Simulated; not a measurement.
# W2Cl: a trial structure relaxed, part 2 of 2

The task: take a trial cell of W2Cl to zero force and stress.

DFT PBE, scalar-relativistic, plane waves, PAW. Earlier steps stand in the parts before.

### Step 4. Full relaxation

The end of the coarse run is made exact in the group found at a tolerance of 0.06 Å and reduced to its primitive cell.

input.yaml reads:

```yaml
crystal:
  lattice:
    - [0.0, 2.9018635767, 2.9018635767]
    - [2.9018635767, 0.0, 2.9018635767]
    - [2.9018635767, 2.9018635767, 0.0]
  atoms:
    - { symbol: W, position: [0.25, 0.25, 0.25] }
    - { symbol: W, position: [0.75, 0.75, 0.75] }
    - { symbol: Cl, position: [0.0, 0.0, 0.0] }
basis:
  ecutwfc: 420
kpoints:
  mp_grid: { grid: [14, 14, 14] }
hamiltonian:
  xc: pbe
scf:
  occupations: { method: gaussian, width: 0.1 }
output:
  forces: true
  stress: true
  eigenvalues: true
  write_density: true
  write_potential: true
  elf: true
  volumetric_format: npy
relax:
  adjacent_minimum: "off"
  f_tol: 0.01
  max_steps: 80
  cell: { stress_tol: 0.05 }
```

Command:

```sh
$ dft run input.yaml --threads 1 --pin off --max-ram 2560MiB --backend cpu --events-out ev --progress --plain --runs-dir out
```

The log of the run (excerpt; [...] marks lines left out):

```text
Warning: RAYON_NUM_THREADS=1 ignored (pool sized by the plan → 1); use --threads N
[...]
Pseudopotentials: kind: paw
Pseudopotential: W, paw, valence charge 14, recommended cutoff 420 eV (normal), W.paw
Pseudopotential: Cl, paw, valence charge 7, recommended cutoff 420 eV (normal), Cl.paw
Functional definition: PBE
[...]
Crystal: 3 atoms, lattice volume = 48.872 Å³
Basis set: ecut = 420 eV, 941 PW (Γ), exchange–correlation on 60×60×60 points (8 copies of the dense FFT grid, shifted against one another)
Bands: 22, of which v1, the nominal top of the filled ones, is band 18 counted from 1 (17 counted from 0)
Symmetry: 48 space group operations
Space group: Fm-3m (ITA 225), of the structure as read, at distance tolerance 3.7e-5 Å
k-points: 104 of 2744
[...]
SCF iter   1: F=—  HF=-21843.330362 eV  |F-HF|=—  |Δ(HF+E_count)|=         —  Δρ=5.45e-3  dr2=4.63e-3  ethr=1.77e-3  ⟨swp⟩=5.6  Hψ=10795  notcnv=0
[...]
  atom   3  Cl     0.00000000    -0.00000000     0.00000000
[...]
--- Stress (GPa, compression-positive) ---
        0.029219      -0.000000       0.000000
       -0.000000       0.029219      -0.000000
        0.000000      -0.000000       0.029219
  P = ⅓ Tr σ = 0.0292 GPa (0.292 kbar)
--- Band table (eV; the first three rows and the last of 104) ---
[... band rows left out ...]
[...]
--- Relaxed structure (2 steps of the walk, 2 accepted, 1 SCFs on fresh bases) ---
  F+E_penalty+E_count = -21843.33165177 eV   max|allowed force component| = 2.082e-16 eV/Å   (the final SCF, on the basis selected at the relaxed cell)
  cell:  # Å, volume = 48.8301 Å³
    - [7.006136545231437e-35, 2.901032660970265, 2.901032660970265]
    - [2.901032660970265, 1.464919459457482e-34, 2.901032660970265]
    - [2.901032660970265, 2.901032660970265, 1.528611609868677e-34]
  atoms:
    - { symbol: W, position: [0.25000000000000006, 0.25000000000000006, 0.25000000000000006] }
    - { symbol: W, position: [0.75, 0.75, 0.75] }
    - { symbol: Cl, position: [1.941515741210275e-35, -1.8493369523100843e-35, -2.068261575948038e-35] }
```

Wall time 15 s (1 thread of Intel Xeon Platinum 8375C at 2.90GHz (Ice Lake), shared host); peak memory 0.47 GiB.

The steps of the relaxation:

| step | E - E(step 1) (eV/cell) | largest force component (eV/Å) | pressure (GPa) | volume (Å³) |
| --- | --- | --- | --- | --- |
| 1 | 0.0000 | 0.0000 | -0.11 | 48.87 |
| 2 | 0.0000 | 0.0000 | 0.03 | 48.83 |
| 3 | 0.0000 | 0.0000 | 0.03 | 48.83 |

Step 1 is the start. Step 3 repeats the geometry before it on a plane-wave basis chosen anew for that cell, so its energy need not be comparable with the rows above.

Lengths and angles in the start's conventional setting:

|  | before | after | change |
| --- | --- | --- | --- |
| a (Å) | 5.804 | 5.802 | 0.0 % |
| b (Å) | 5.804 | 5.802 | 0.0 % |
| c (Å) | 5.804 | 5.802 | 0.0 % |
| volume (Å³/atom) | 16.29 | 16.28 | -0.1 % |
| shortest distance (Å) | 2.513 | 2.512 | 0.0 % |
| space group (0.01 Å) | Fm-3m | Fm-3m | same |

Forces and stress were held to the start's 48 operations: a distortion of lower symmetry was not tested.

The maps below are laid out on this run's own conventional cell (a, b, c = 5.802, 5.802, 5.802 Å).

Density in a lattice plane of the grid's cell (edges 5.80 and 5.80 Å, at 0.250 of the third edge), which holds W.

Ten even steps from '0' (0.18 e/Å³) to '9' (5.27 e/Å³):
```
000000000000000000000000
000001210000000001210000
000136763100000136763100
001379997310001379997310
001499899410001499899410
001379997310001379997310
000136763100000136763100
000001210000000001210000
000000000000000000000000
000000000000000000000000
000000000000000000000000
000001210000000001210000
000136763100000136763100
001379997310001379997310
001499899410001499899410
001379997310001379997310
000136763100000136763100
000001210000000001210000
000000000000000000000000
000000000000000000000000
```
Columns run along the first of these edges and rows up along the second, over one cell in 24 and 20 even steps from the bottom left corner. Atoms in the plane (fractional): W at (0.25, 0.25), W at (0.75, 0.75), W at (0.25, 0.75), W at (0.75, 0.25).

ELF in the same plane.

Values, 12 rows by 12 columns:
```
0.22 0.19 0.26 0.40 0.26 0.19 0.22 0.19 0.26 0.40 0.26 0.19
0.37 0.26 0.66 0.70 0.66 0.26 0.37 0.26 0.66 0.70 0.65 0.26
0.45 0.40 0.70 0.08 0.70 0.40 0.45 0.40 0.70 0.08 0.70 0.40
0.37 0.26 0.65 0.70 0.66 0.26 0.37 0.26 0.66 0.70 0.66 0.26
0.22 0.19 0.26 0.40 0.26 0.19 0.22 0.19 0.26 0.40 0.26 0.19
0.17 0.22 0.37 0.45 0.37 0.22 0.17 0.22 0.37 0.45 0.37 0.22
0.22 0.19 0.26 0.40 0.26 0.19 0.22 0.19 0.26 0.40 0.26 0.19
0.37 0.26 0.66 0.70 0.65 0.26 0.37 0.26 0.66 0.70 0.66 0.26
0.45 0.40 0.70 0.08 0.70 0.40 0.45 0.40 0.70 0.08 0.70 0.40
0.37 0.26 0.66 0.70 0.66 0.26 0.37 0.26 0.65 0.70 0.66 0.26
0.22 0.19 0.26 0.40 0.26 0.19 0.22 0.19 0.26 0.40 0.26 0.19
0.17 0.22 0.37 0.45 0.37 0.22 0.17 0.22 0.37 0.45 0.37 0.22
```
Columns run along the first of these edges and rows up along the second, over one cell in 12 and 12 even steps from the bottom left corner. Atoms in the plane (fractional): W at (0.25, 0.25), W at (0.75, 0.75), W at (0.25, 0.75), W at (0.75, 0.25).

Both are smooth fields of the valence electrons: close to the nuclei they are not physical.

The highest ELF values outside the cores: 0.83 in the shell around Cl, 0.7 Å from Cl; 0.45 on the W–W line, 1.5 Å from W.

### Step 5. Changing settings: dispersion d4, n_extra_bands 16, accuracy low, ecutwfc left out

Edit input.yaml of step 4 so:

```diff
@@ -9,4 +9,2 @@
     - { symbol: Cl, position: [0.0, 0.0, 0.0] }
-basis:
-  ecutwfc: 420
 kpoints:
@@ -15,12 +13,10 @@
   xc: pbe
+  dispersion: d4
 scf:
   occupations: { method: gaussian, width: 0.1 }
+  n_extra_bands: 16
 output:
   forces: true
+  eigenvalues: true
   stress: true
-  eigenvalues: true
-  write_density: true
-  write_potential: true
-  elf: true
-  volumetric_format: npy
 relax:
@@ -30 +26,2 @@
   cell: { stress_tol: 0.05 }
+accuracy: low
```

Command:

```sh
$ dft run input.yaml --threads 1 --pin off --max-ram 2560MiB --backend cpu --events-out ev --progress --plain --runs-dir out
```

The log of the run (excerpt; [...] marks lines left out):

```text
Warning: RAYON_NUM_THREADS=1 ignored (pool sized by the plan → 1); use --threads N
[...]
scf.n_extra_bands = 16 over 18 filled bands (N_el = 35.0): the run solves 34 bands
[...]
[... 4 set-up lines as earlier in the session ...]
[...]
Crystal: 3 atoms, lattice volume = 48.872 Å³
Basis set: ecut = 420 eV, 941 PW (Γ), exchange–correlation on 60×60×60 points (8 copies of the dense FFT grid, shifted against one another)
Bands: 34, of which v1, the nominal top of the filled ones, is band 18 counted from 1 (17 counted from 0)
[... 2 set-up lines as earlier in the session ...]
k-points: 104 of 2744
[...]
  atom   2  W     -0.00000000    -0.00000000    -0.00000000
  atom   3  Cl    -0.00000000     0.00000000     0.00000000
[...]
--- Stress (GPa, compression-positive) ---
       -0.001782       0.000000       0.000000
        0.000000      -0.001782       0.000000
        0.000000       0.000000      -0.001782
  P = ⅓ Tr σ = -0.0018 GPa (-0.018 kbar)
--- Band table (eV; the first three rows and the last of 104) ---
[...]
--- Relaxed structure (4 steps of the walk, 4 accepted, 1 SCFs on fresh bases) ---
  F+E_penalty+E_count = -21844.99441677 eV   max|allowed force component| = 1.388e-16 eV/Å   (the final SCF, on the basis selected at the relaxed cell)
  cell:  # Å, volume = 47.3359 Å³
    - [-2.5695801931516432e-34, 2.8711354606830644, 2.8711354606830644]
    - [2.8711354606830644, -1.6022556587816207e-34, 2.8711354606830644]
    - [2.8711354606830644, 2.8711354606830644, -3.936971047291984e-34]
  atoms:
    - { symbol: W, position: [0.25, 0.25, 0.25] }
    - { symbol: W, position: [0.75, 0.75, 0.75] }
    - { symbol: Cl, position: [5.072713976663642e-35, -2.122992731857528e-35, -5.527846746858335e-35] }
```

It took 34 s on 1 thread of Intel Xeon Platinum 8375C at 2.90GHz (Ice Lake), shared host; peak memory 0.49 GiB.

| run | ending | energy change | pressure (GPa) | gap (eV) | force (eV/Å) | cycles | time |
| --- | --- | --- | --- | --- | --- | --- | --- |
| step 4 | converged | 0 | 0.0 | 0.00 | 0.00 | - | 15 s |
| variant | converged | -554.3 meV/atom (offset of the dispersion model) | 0.0 | 0.00 | 0.00 | - | 34 s |

Changing the dispersion term, band count and accuracy level moves the energy by -554.3 meV/atom, and the final volume goes from 48.83 to 47.34 Å³.

### Step 6. Results

The summary covers parts 1 to 2. Changes of volume or cell count from the first structure of part 1.

| quantity | value |
| --- | --- |
| symmetry at the end (tolerance 0.05 Å) | space group Fm-3m (No. 225) |
| conventional cell | a = 5.802 Å, b = 5.802 Å, c = 5.802 Å, α = 90.00°, β = 90.00°, γ = 90.00° |
| volume | 16.28 Å³/atom |
| energy over the elements (uncorrected; H, N, O, F and Cl as molecules) | +1.92 eV/atom |
| gap on the mesh | none (metal) |

In words: The space group Fm-3m (No. 225) is kept, and the volume per atom shrinks by 4.8 % from the first guess. The formation energy is positive, so the separate elements lie lower. No finished test with a distortion of lower symmetry is shown, so the end may be a saddle point. Spin-orbit coupling is left out for W. Other magnetic orders were not searched.
